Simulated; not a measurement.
# TiSeS: what a guessed cell relaxes into

The task: take a trial cell of TiSeS to zero force and stress.

Computed with an electronic-structure code (DFT PBE, scalar-relativistic, plane waves, PAW, unless a step's input says otherwise).

**1. The structure to begin with**

Symmetry: P3m1, No. 156, trigonal system. Conventional cell: a = 3.488 Å, b = 3.488 Å, c = 6.182 Å, α = 90.00°, β = 90.00°, γ = 120.00°. Ti (site symmetry 3m) has 3 S at 2.41 Å and 3 Se at 2.57 Å as nearest neighbours. Se (site symmetry 3m) is surrounded by 3 Ti at 2.57 Å. Around S (site symmetry 3m) lie 3 Ti at 2.41 Å.

Coordinates:

```
CELL_PARAMETERS angstrom
3.48827 0.00000 0.00000
-1.74413 3.02093 0.00000
0.00000 0.00000 6.18189
ATOMIC_POSITIONS crystal
Ti 0.33333 0.66667 0.98598
Se 0.66667 0.33333 0.24321
S 0.00000 0.00000 0.77081
```

The start is a polymorph listed in a database, not an invented cell.

**2. Probe: one point on a coarse mesh**

The input, input.yaml:

```yaml
crystal:
  lattice:
    - [3.4882679, 0.0, 0.0]
    - [-1.74413395, 3.02092862, 0.0]
    - [0.0, 0.0, 6.18189383]
  atoms:
    - { symbol: Ti, position: [0.33333333, 0.66666667, 0.98597682], spin: 1.0 }
    - { symbol: Se, position: [0.66666667, 0.33333333, 0.24321067] }
    - { symbol: S, position: [0.0, 0.0, 0.77081352] }
basis:
  ecutwfc: 420
kpoints:
  mp_grid: { grid: [6, 6, 4] }
hamiltonian:
  xc: pbe
scf:
  occupations: { method: gaussian, width: 0.1 }
  lower_state_search: "off"
output:
  forces: true
  stress: true
  eigenvalues: true
  populations: true
magnetization:
  spin_polarized: true
```

The run is started by

```bash
dft run input.yaml --threads 1 --pin off --max-ram 2560MiB --backend cpu --events-out ev --progress --plain --runs-dir out
```

The program printed, cut to the lines that bear on the results:

```text
[...]
SCF converged after 18 iterations
Magnetization: 0.0000 μB (17.0000 up, 17.0000 down)
Absolute magnetization: 0.0000 μB (∫|ρ↑−ρ↓|, with the PAW one-centre terms)
Spin contamination: 0.0000 ħ² per cell (⟨S²⟩ above its minimum at these occupations)
Per-site moments (μB) at R_I (Å): [(4.526939763824404e-6, 0.9955886135767615), (-1.2960693584588922e-6, 1.0585039380381003), (-1.0423832705700926e-6, 0.9955886135767615)]
Free energy (F): -8874.447026 eV
[...]
E sigma→0 (E₀):  -8874.443691 eV
Entropy (-TS):   -0.006670 eV (-2.223 meV/atom)
Fermi energy:    8.052232 eV
[...]
--- Forces (eV/Å), atoms counted from 1 ---
  atom   1  Ti    -0.00000000     0.00000000    -0.17785395
  atom   2  Se     0.00000000    -0.00000000     0.30716471
  atom   3  S      0.00000000     0.00000000    -0.12931204
[...]
--- Stress (GPa, compression-positive) ---
       -0.146553       0.000000       0.000000
        0.000000      -0.146553       0.000000
        0.000000       0.000000       2.269672
  P = ⅓ Tr σ = 0.6589 GPa (6.589 kbar)
--- Band table (eV; the first three rows and the last of 48) ---
  k-point 0 ↑: bands = ["-49.6783", "-39.2430", "-39.2430", "-39.2107", "-39.2107", "-39.1960", "-25.9038", "-25.8876", "-25.8876", "-5.8334", "-4.4836", "2.8645", "5.1853", "5.1853", "7.4826", "8.2537", "8.2537", "8.3871", "8.3871", "8.8849", "11.4412", "11.4412"]
[...]
--- Löwdin populations: 3 sites ---
  site symbol       q [e]    m [muB]
     0     Ti     11.2487     0.0000
     1     Se     16.2618    -0.0000
     2      S      6.3390    -0.0000
  spilling = 0.004425 (of n_electrons = 34.000000)
```

Run time: 18 s. Hardware: 1 thread of Intel Xeon at 2.70GHz, shared host; peak memory 0.42 GiB.

By site:

```csv
atom,Löwdin electrons
Ti1,11.25
Se2,16.26
S3,6.34
```

The Löwdin counts miss 0.15 of the 34 electrons, which the atomic orbitals do not span, so they are no charges.

From the probe: pressure 0.7 GPa, largest force 0.31 eV/Å, gap on this mesh none (metal). The coarse relaxation is skipped.

**3. Relaxation on the finer mesh**

The input, input.yaml:

```yaml
crystal:
  lattice:
    - [3.4882679, 0.0, 0.0]
    - [-1.74413395, 3.02092862, 0.0]
    - [0.0, 0.0, 6.18189383]
  atoms:
    - { symbol: Ti, position: [0.33333333, 0.66666667, 0.98597682] }
    - { symbol: Se, position: [0.66666667, 0.33333333, 0.24321067] }
    - { symbol: S, position: [0.0, 0.0, 0.77081352] }
basis:
  ecutwfc: 420
kpoints:
  mp_grid: { grid: [18, 18, 8] }
hamiltonian:
  xc: pbe
scf:
  occupations: { method: gaussian, width: 0.1 }
output:
  forces: true
  stress: true
  eigenvalues: true
relax:
  adjacent_minimum: "off"
  f_tol: 0.01
  max_steps: 80
  cell: { stress_tol: 0.05 }
```

The run is started by

```bash
dft run input.yaml --threads 1 --pin off --max-ram 2560MiB --backend cpu --events-out ev --progress --plain --runs-dir out
```

The program printed:

```text
Warning: RAYON_NUM_THREADS=1 ignored (pool sized by the plan → 1); use --threads N
Engine: dft, x86_64-unknown-linux-gnu
Pseudopotentials: kind: paw
Pseudopotential: Ti, paw, valence charge 12, recommended cutoff 420 eV (normal), Ti.paw
Pseudopotential: Se, paw, valence charge 16, recommended cutoff 420 eV (normal), Se.paw
Pseudopotential: S, paw, valence charge 6, recommended cutoff 420 eV (normal), S.paw
Functional definition: PBE
  parameter kappa = 0.804
  parameter beta = 0.06672455060314922
  exchange = pbe_x(kappa = kappa, mu = beta*pi^2/3)
  correlation = pbe_c(beta = beta)
Crystal: 3 atoms, lattice volume = 65.144 Å³
Basis set: ecut = 420 eV, 1287 PW (Γ), exchange–correlation on 48×48×90 points (8 copies of the dense FFT grid, shifted against one another)
Bands: 21, of which v1, the nominal top of the filled ones, is band 17 counted from 1 (16 counted from 0)
Symmetry: 6 space group operations
Space group: P3m1 (ITA 156), of the structure as read, at distance tolerance 4.0e-5 Å
k-points: 266 of 2592 (time reversal used)
Non-local potential: Ti, projectors of the file, l = 0: 3, l = 1: 2, l = 2: 3, l = 3: 1
Non-local potential: Se, projectors of the file, l = 0: 2, l = 1: 2, l = 2: 3, l = 3: 1
Non-local potential: S, projectors of the file, l = 0: 2, l = 1: 2, l = 2: 2
PAW form: soft (Blöchl's): semilocal exchange-correlation on the pseudo side does not see the compensation charge
PAW one-centre angular grid: Ti, 590 points (default); XC on 64 Gauss nodes
PAW one-centre angular grid: Se, 590 points (default); XC on 64 Gauss nodes
PAW one-centre angular grid: S, 110 points (default); XC on 64 Gauss nodes
Initial density: superposition of atomic densities (neutral atoms: chi_scale 0, normalization atom), corrected by the library's trained network
Initial wavefunctions: pseudopotential atomic-orbital guess
Functional: x = pbe(κ = 0.804, μ = 0.2195149727645171), c = pbe(β = 0.06672455060314922)
SCF iter   1: F=—  HF=-8874.465137 eV  |F-HF|=—  |Δ(HF+E_count)|=         —  Δρ=3.01e-3  dr2=1.27e-2  ethr=1.77e-3  ⟨swp⟩=5.1  Hψ=24893  notcnv=0
preconditioner: auto → LDOS  [metal: Δε(μ)=0.010 eV  Ē_g=6.879 eV  σ=0.100 eV  W_gap=0.06  n_scr=22 (ndim 8)  ℏωp=18.4 eV  f_vac=0.060  D(μ)=0.44/eV (n_scr^D=2)  β→1.0]
SCF iter   2: F=—  HF=-8874.473594 eV  |F-HF|=—  |Δ(HF+E_count)|=   8.46e-3  Δρ=7.32e-3  dr2=8.03e-2  ethr=3.73e-5  ⟨swp⟩=2.3  Hψ=11069  notcnv=0
SCF iter   3: F=—  HF=-8874.463961 eV  |F-HF|=—  |Δ(HF+E_count)|=   9.63e-3  Δρ=1.07e-3  dr2=2.03e-3  ethr=3.73e-5  ⟨swp⟩=2.0  Hψ=8405  notcnv=0
SCF iter   4: F=—  HF=-8874.463705 eV  |F-HF|=—  |Δ(HF+E_count)|=   2.56e-4  Δρ=1.74e-4  dr2=6.25e-5  ethr=5.98e-6  ⟨swp⟩=2.0  Hψ=7168  notcnv=0
SCF iter   5: F=—  HF=-8874.463676 eV  |F-HF|=—  |Δ(HF+E_count)|=   2.90e-5  Δρ=3.17e-5  dr2=4.37e-7  ethr=1.84e-7  ⟨swp⟩=2.0  Hψ=7519  notcnv=0
SCF iter   6: F=-8874.463676 eV  HF=-8874.463676 eV  |F-HF|=1.58e-8  |Δ(HF+E_count)|=   4.25e-7  Δρ=8.52e-6  dr2=4.07e-8  ethr=2.94e-10  ⟨swp⟩=5.7  Hψ=24326  notcnv=0
SCF 1 converged in 6 iterations: F = -8874.463676 eV  dr2 = 4.07e-8
relax step   1: F+E_penalty+E_count = -8874.46367623 eV  Δ(F+E_penalty+E_count) = +0.000e0 eV  max|allowed force component| = 2.258e-1 eV/Å  Δτ_max = 0.0000 Å  P = +0.769 GPa  Ω = 65.144 Å³  (6 SCF iters, dr2 threshold 1.00e-7 eV, accepted)
Crystal: 3 atoms, lattice volume = 65.470 Å³
Basis set: ecut = 420 eV, 1275 PW (Γ), exchange–correlation on 48×48×90 points (8 copies of the dense FFT grid, shifted against one another)
Initial density: handed on by an earlier stage of this run
Initial wavefunctions: those handed on with the density
iter 1 solved again at ethr=8.95e-6 eV; its pass at ethr=3.10e-3 eV (dr2=3.04e-3 eV) is discarded
SCF iter   1: F=—  HF=-8874.468118 eV  |F-HF|=—  |Δ(HF+E_count)|=         —  Δρ=2.03e-3  dr2=3.61e-3  ethr=8.95e-6  ⟨swp⟩=2.0  Hψ=33565  notcnv=0
preconditioner: auto → LDOS  [metal: Δε(μ)=0.003 eV  Ē_g=6.827 eV  σ=0.100 eV  W_gap=0.02  n_scr=22 (ndim 8)  ℏωp=18.4 eV  f_vac=0.065  D(μ)=0.76/eV (n_scr^D=2)  β→1.0]
SCF iter   2: F=—  HF=-8874.469053 eV  |F-HF|=—  |Δ(HF+E_count)|=   9.35e-4  Δρ=2.37e-3  dr2=9.75e-3  ethr=8.95e-6  ⟨swp⟩=2.0  Hψ=7736  notcnv=0  recentre
SCF iter   3: F=—  HF=-8874.467952 eV  |F-HF|=—  |Δ(HF+E_count)|=   1.10e-3  Δρ=9.74e-4  dr2=9.81e-4  ethr=8.95e-6  ⟨swp⟩=2.0  Hψ=7301  notcnv=0
SCF iter   4: F=—  HF=-8874.467890 eV  |F-HF|=—  |Δ(HF+E_count)|=   6.23e-5  Δρ=6.96e-5  dr2=3.57e-6  ethr=2.89e-6  ⟨swp⟩=2.1  Hψ=6734  notcnv=0
SCF iter   5: F=—  HF=-8874.467843 eV  |F-HF|=—  |Δ(HF+E_count)|=   4.70e-5  Δρ=1.62e-5  dr2=1.33e-7  ethr=8.82e-10  ⟨swp⟩=3.9  Hψ=27354  notcnv=0
SCF iter   6: F=-8874.467843 eV  HF=-8874.467843 eV  |F-HF|=2.77e-9  |Δ(HF+E_count)|=   4.51e-8  Δρ=4.78e-6  dr2=8.66e-9  ethr=3.92e-10  ⟨swp⟩=2.0  Hψ=21005  notcnv=0
SCF 2 converged in 6 iterations: F = -8874.467843 eV  dr2 = 8.66e-9
relax step   2: F+E_penalty+E_count = -8874.46784283 eV  Δ(F+E_penalty+E_count) = -4.167e-3 eV  max|allowed force component| = 1.668e-1 eV/Å  Δτ_max = 0.0159 Å  P = -0.224 GPa  Ω = 65.470 Å³  energy of the carried Pulay correction = -2.065e-5 eV  (6 SCF iters, dr2 threshold 3.00e-7 eV, accepted)
Crystal: 3 atoms, lattice volume = 66.410 Å³
Basis set: ecut = 420 eV, 1311 PW (Γ), exchange–correlation on 48×48×90 points (8 copies of the dense FFT grid, shifted against one another)
iter 1 solved again at ethr=4.17e-5 eV; its pass at ethr=3.10e-3 eV (dr2=1.42e-2 eV) is discarded
SCF iter   1: F=—  HF=-8874.473648 eV  |F-HF|=—  |Δ(HF+E_count)|=         —  Δρ=2.77e-3  dr2=1.35e-2  ethr=4.17e-5  ⟨swp⟩=1.3  Hψ=29808  notcnv=0
preconditioner: auto → LDOS  [metal: Δε(μ)=0.014 eV  Ē_g=6.852 eV  σ=0.100 eV  W_gap=0.08  n_scr=22 (ndim 8)  ℏωp=18.2 eV  f_vac=0.087  D(μ)=0.65/eV (n_scr^D=2)  β→1.0]
SCF iter   2: F=—  HF=-8874.479842 eV  |F-HF|=—  |Δ(HF+E_count)|=   6.19e-3  Δρ=5.56e-3  dr2=6.60e-2  ethr=3.98e-5  ⟨swp⟩=2.0  Hψ=10376  notcnv=0  recentre
SCF iter   3: F=—  HF=-8874.471668 eV  |F-HF|=—  |Δ(HF+E_count)|=   8.17e-3  Δρ=9.24e-4  dr2=1.29e-3  ethr=3.98e-5  ⟨swp⟩=2.0  Hψ=8280  notcnv=0
SCF iter   4: F=—  HF=-8874.471520 eV  |F-HF|=—  |Δ(HF+E_count)|=   1.48e-4  Δρ=1.29e-4  dr2=9.11e-6  ethr=3.79e-6  ⟨swp⟩=2.0  Hψ=6582  notcnv=0
SCF iter   5: F=—  HF=-8874.471521 eV  |F-HF|=—  |Δ(HF+E_count)|=   1.05e-6  Δρ=3.42e-5  dr2=5.74e-7  ethr=2.68e-8  ⟨swp⟩=2.0  Hψ=9813  notcnv=0
SCF iter   6: F=-8874.471521 eV  HF=-8874.471521 eV  |F-HF|=1.86e-8  |Δ(HF+E_count)|=   1.14e-7  Δρ=7.58e-6  dr2=4.00e-8  ethr=8.82e-10  ⟨swp⟩=5.1  Hψ=24359  notcnv=0
SCF 3 converged in 6 iterations: F = -8874.471521 eV  dr2 = 4.00e-8
relax step   3: F+E_penalty+E_count = -8874.47152078 eV  Δ(F+E_penalty+E_count) = -3.678e-3 eV  max|allowed force component| = 3.667e-2 eV/Å  Δτ_max = 0.0273 Å  P = -0.011 GPa  Ω = 66.410 Å³  energy of the carried Pulay correction = -7.948e-5 eV  (6 SCF iters, dr2 threshold 3.00e-7 eV, accepted)
[... from here on, the SCF cycles and remarks between the steps are left out ...]
relax step   4: F+E_penalty+E_count = -8874.47346542 eV  Δ(F+E_penalty+E_count) = -1.945e-3 eV  max|allowed force component| = 2.623e-2 eV/Å  Δτ_max = 0.0320 Å  P = +0.123 GPa  Ω = 67.707 Å³  energy of the carried Pulay correction = -1.593e-4 eV  (6 SCF iters, dr2 threshold 8.40e-8 eV, accepted)
relax step   5: F+E_penalty+E_count = -8874.47395576 eV  Δ(F+E_penalty+E_count) = -4.903e-4 eV  max|allowed force component| = 1.176e-2 eV/Å  Δτ_max = 0.0059 Å  P = +0.131 GPa  Ω = 67.963 Å³  energy of the carried Pulay correction = -1.749e-4 eV  (5 SCF iters, dr2 threshold 3.00e-7 eV, accepted)
relax step   6: F+E_penalty+E_count = -8874.47447288 eV  Δ(F+E_penalty+E_count) = -5.171e-4 eV  max|allowed force component| = 8.866e-3 eV/Å  Δτ_max = 0.0227 Å  P = +0.054 GPa  Ω = 69.084 Å³  energy of the carried Pulay correction = -2.423e-4 eV  (6 SCF iters, dr2 threshold 1.04e-7 eV, accepted)
relax step   7: F+E_penalty+E_count = -8874.47449216 eV  Δ(F+E_penalty+E_count) = -1.927e-5 eV  max|allowed force component| = 2.407e-3 eV/Å  Δτ_max = 0.0055 Å  P = +0.006 GPa  Ω = 69.393 Å³  energy of the carried Pulay correction = -2.608e-4 eV  (6 SCF iters, dr2 threshold 1.08e-8 eV, accepted)
relax step   8: F+E_penalty+E_count = -8874.47507733 eV  Δ(F+E_penalty+E_count) = -5.852e-4 eV  max|allowed force component| = 2.225e-3 eV/Å  Δτ_max = 0.0000 Å  P = +0.024 GPa  Ω = 69.393 Å³  stress off target by 5.42e-2 GPa  SCF on the basis re-selected at this cell (its energy is not comparable with the rows above)  (8 SCF iters)
relax step   9: F+E_penalty+E_count = -8874.47516545 eV  Δ(F+E_penalty+E_count) = -8.813e-5 eV  max|allowed force component| = 3.821e-3 eV/Å  Δτ_max = 0.0115 Å  P = +0.019 GPa  Ω = 69.963 Å³  energy of the carried Pulay correction = -3.525e-5 eV  (6 SCF iters, dr2 threshold 7.34e-9 eV, accepted)
relax step  10: F+E_penalty+E_count = -8874.47516988 eV  Δ(F+E_penalty+E_count) = -4.422e-6 eV  max|allowed force component| = 1.026e-3 eV/Å  Δτ_max = 0.0078 Å  P = +0.004 GPa  Ω = 70.358 Å³  energy of the carried Pulay correction = -6.192e-5 eV  (8 SCF iters, accepted)
iter 1 solved again at ethr=5.16e-8 eV; its pass at ethr=3.10e-3 eV (dr2=1.75e-5 eV) is discarded
SCF iter   1: F=—  HF=-8874.472833 eV  |F-HF|=—  |Δ(HF+E_count)|=         —  Δρ=3.26e-4  dr2=1.86e-6  ethr=5.16e-8  ⟨swp⟩=3.2  Hψ=40038  notcnv=0
preconditioner: auto → LDOS  [metal: Δε(μ)=0.006 eV  Ē_g=6.820 eV  σ=0.100 eV  W_gap=0.03  n_scr=22 (ndim 8)  ℏωp=17.7 eV  f_vac=0.152  D(μ)=0.70/eV (n_scr^D=2)  β→1.0]
SCF iter   2: F=—  HF=-8874.475224 eV  |F-HF|=—  |Δ(HF+E_count)|=   2.39e-3  Δρ=2.55e-5  dr2=2.16e-6  ethr=5.48e-9  ⟨swp⟩=2.2  Hψ=7838  notcnv=0
SCF iter   3: F=—  HF=-8874.475224 eV  |F-HF|=—  |Δ(HF+E_count)|=   2.06e-8  Δρ=2.94e-5  dr2=1.95e-6  ethr=5.48e-9  ⟨swp⟩=2.0  Hψ=7192  notcnv=0
SCF iter   4: F=—  HF=-8874.475224 eV  |F-HF|=—  |Δ(HF+E_count)|=   2.49e-7  Δρ=6.86e-6  dr2=1.41e-7  ethr=5.48e-9  ⟨swp⟩=1.8  Hψ=6033  notcnv=0
SCF iter   5: F=—  HF=-8874.475224 eV  |F-HF|=—  |Δ(HF+E_count)|=   2.08e-8  Δρ=2.27e-6  dr2=8.94e-9  ethr=4.14e-10  ⟨swp⟩=2.0  Hψ=7180  notcnv=0
SCF iter   6: F=—  HF=-8874.475224 eV  |F-HF|=—  |Δ(HF+E_count)|=  8.60e-10  Δρ=2.81e-7  dr2=1.26e-10  ethr=2.63e-11  ⟨swp⟩=2.1  Hψ=6999  notcnv=0
SCF iter   7: F=-8874.475224 eV  HF=-8874.475224 eV  |F-HF|=3.64e-12  |Δ(HF+E_count)|=  1.11e-10  Δρ=7.91e-8  dr2=7.73e-12  ethr=1.00e-12  ⟨swp⟩=6.8  Hψ=26087  notcnv=0
SCF 11 converged in 7 iterations: F = -8874.475224 eV  dr2 = 7.73e-12
relax step  11: F+E_penalty+E_count = -8874.47522411 eV  Δ(F+E_penalty+E_count) = -5.424e-5 eV  max|allowed force component| = 1.011e-3 eV/Å  Δτ_max = 0.0000 Å  P = +0.002 GPa  Ω = 70.358 Å³  stress off target by 6.31e-3 GPa  SCF on the basis re-selected at this cell (its energy is not comparable with the rows above)  (7 SCF iters)
basis re-selected at this cell: Δ(F+E_penalty+E_count) = -5.424e-5 eV, ΔP = -0.002 GPa vs the last step (what re-selecting the basis moved, of the pressure what is left beyond the Pulay correction that the steps carried, after the strain that the cell walked since its last selection, with what the two solves' SCF thresholds leave and, on support functions, any second-order correction that the steps lacked; it is no measure of the basis error at this ecutwfc). This SCF's stress stands 6.31e-3 GPa from its target on what of the cell is left free (relax.cell.stress_tol is 5.00e-2 GPa) and its largest allowed force component is 1.01e-3 eV/Å (relax.f_tol is 1.00e-2 eV/Å): within both
SCF converged after 7 iterations
Free energy (F): -8874.475224 eV
Harris-Foulkes:  -8874.475224 eV  (|F-HF|=3.64e-12)
Internal energy: -8874.471705 eV  (E = F + TS)
E sigma→0 (E₀):  -8874.473464 eV
Entropy (-TS):   -0.003519 eV (-1.173 meV/atom)
Fermi energy:    6.997607 eV
--- Per-component energies (eV) ---
  E_band       = -636.786223
  E_kinetic    = 496.633088
  E_local      = -4753.624481  (includes V_loc(G=0)·N_el)
  E_nonlocal   = -561.126153
  E_hartree    = 2222.178493
  E_xc         = -299.343410
  E_vxc        = -308.229851  (∫ρ·V_xc dr)
  E_paw        = -3557.923271  (= ΣΔE_a)
  E_vpaw       = 45.204779  (= ΣTr[D̂ρ^β])
  E_aug_tail   = -0.000483  (compensation charges beyond the density's cutoff)
  E_ewald      = -2421.265488
  E_smearing   = -0.003519  (= −TS)
  E_closure    = 0.000000  (closes the sum)
  Σ components = -8874.475224   (vs F -8874.475224, Δ=0.00e0)
--- Forces (eV/Å), atoms counted from 1 ---
  atom   1  Ti    -0.00000000     0.00000000     0.00081394
  atom   2  Se     0.00000000    -0.00000000     0.00019925
  atom   3  S     -0.00000000     0.00000000    -0.00101003
  max |Σ_I F_I| component: 3.16e-6 eV/Å
--- Stress (GPa, compression-positive) ---
        0.000314       0.000000       0.000000
        0.000000       0.000314       0.000000
        0.000000       0.000000       0.006308
  P = ⅓ Tr σ = 0.0023 GPa (0.023 kbar)
--- Band table (eV; the first three rows and the last of 266) ---
  k-point 0: bands = ["-50.7022", "-40.1900", "-40.1900", "-40.1589", "-40.1589", "-40.1450", "-26.9250", "-26.9056", "-26.9056", "-6.7234", "-5.5726", "2.1010", "4.2587", "4.2587", "6.0234", "7.3187", "7.3187", "7.3942", "7.3942", "7.8596", "10.4589"]
  k-point 1: bands = ["-50.7022", "-40.1900", "-40.1900", "-40.1589", "-40.1589", "-40.1450", "-26.9250", "-26.9056", "-26.9056", "-6.7138", "-5.5885", "2.1651", "4.2595", "4.2595", "5.8547", "7.3143", "7.3143", "7.3937", "7.3937", "7.9241", "10.4674"]
  k-point 2: bands = ["-50.7022", "-40.1900", "-40.1900", "-40.1589", "-40.1589", "-40.1450", "-26.9250", "-26.9056", "-26.9056", "-6.6896", "-5.6279", "2.3355", "4.2615", "4.2615", "5.4734", "7.3039", "7.3039", "7.3926", "7.3926", "8.0414", "10.4880"]
  k-point 265: bands = ["-50.6920", "-40.1888", "-40.1887", "-40.1595", "-40.1592", "-40.1439", "-26.9804", "-26.9762", "-26.9004", "-5.1612", "-4.9776", "2.6687", "2.9469", "2.9660", "4.1611", "4.6166", "4.7011", "8.0403", "8.2948", "8.4073", "9.9334"]
--- Relaxed structure (9 steps of the walk, 9 accepted, 2 SCFs on fresh bases) ---
  F+E_penalty+E_count = -8874.47522411 eV   max|allowed force component| = 1.011e-3 eV/Å   (the final SCF, on the basis selected at the relaxed cell)
  cell:  # Å, volume = 70.3585 Å³
    - [3.4779654402823983, -6.233373345522293e-33, 2.1560077436783452e-17]
    - [-1.7389827201411991, 3.0120064247688867, -1.0780038718391714e-17]
    - [3.820867932933087e-17, 3.3534801830868707e-32, 6.716381591593494]
  atoms:
    - { symbol: Ti, position: [0.33333333333333337, 0.6666666666666667, 0.9857983045081774] }
    - { symbol: Se, position: [0.6666666666666667, 0.33333333333333337, 0.227550672460073] }
    - { symbol: S, position: [2.0775193972023264e-18, 1.42027319204683e-33, 0.78665203303175] }
```

Wall time 6.4 min (1 thread of Intel Xeon at 2.70GHz, shared host); peak memory 0.77 GiB.

Relaxation path:

| step | E - E(step 1) (eV/cell) | largest force component (eV/Å) | pressure (GPa) | volume (Å³) |
| --- | --- | --- | --- | --- |
| 1 | 0.0000 | 0.2258 | 0.77 | 65.14 |
| 2 | -0.0042 | 0.1668 | -0.22 | 65.47 |
| 3 | -0.0078 | 0.0367 | -0.01 | 66.41 |
| 4 | -0.0098 | 0.0262 | 0.12 | 67.71 |
| 5 | -0.0103 | 0.0118 | 0.13 | 67.96 |
| 6 | -0.0108 | 0.0089 | 0.05 | 69.08 |
| 7 | -0.0108 | 0.0024 | 0.01 | 69.39 |
| 8 | -0.0114 | 0.0022 | 0.02 | 69.39 |
| 9 | -0.0115 | 0.0038 | 0.02 | 69.96 |
| 10 | -0.0115 | 0.0010 | 0.00 | 70.36 |
| 11 | -0.0115 | 0.0010 | 0.00 | 70.36 |

Step 1 is the start. Steps 8, 11 each repeat the geometry before them on a plane-wave basis chosen anew, so the energy can jump there without any move.

|  | before | after | change |
| --- | --- | --- | --- |
| a (Å) | 3.488 | 3.478 | -0.3 % |
| b (Å) | 3.488 | 3.478 | -0.3 % |
| c (Å) | 6.182 | 6.716 | +8.6 % |
| volume (Å³/atom) | 21.71 | 23.45 | +8.0 % |
| shortest distance (Å) | 2.414 | 2.413 | 0.0 % |
| space group (0.01 Å) | P3m1 | P3m1 | same |

The end holds layers, chains or molecules that no bond joins, and this functional has no dispersion term, so the space between them comes out too large.

The run keeps the 6 symmetry operations of the start, so it could not have lowered the symmetry.

(Continued in part 2 of 2.)
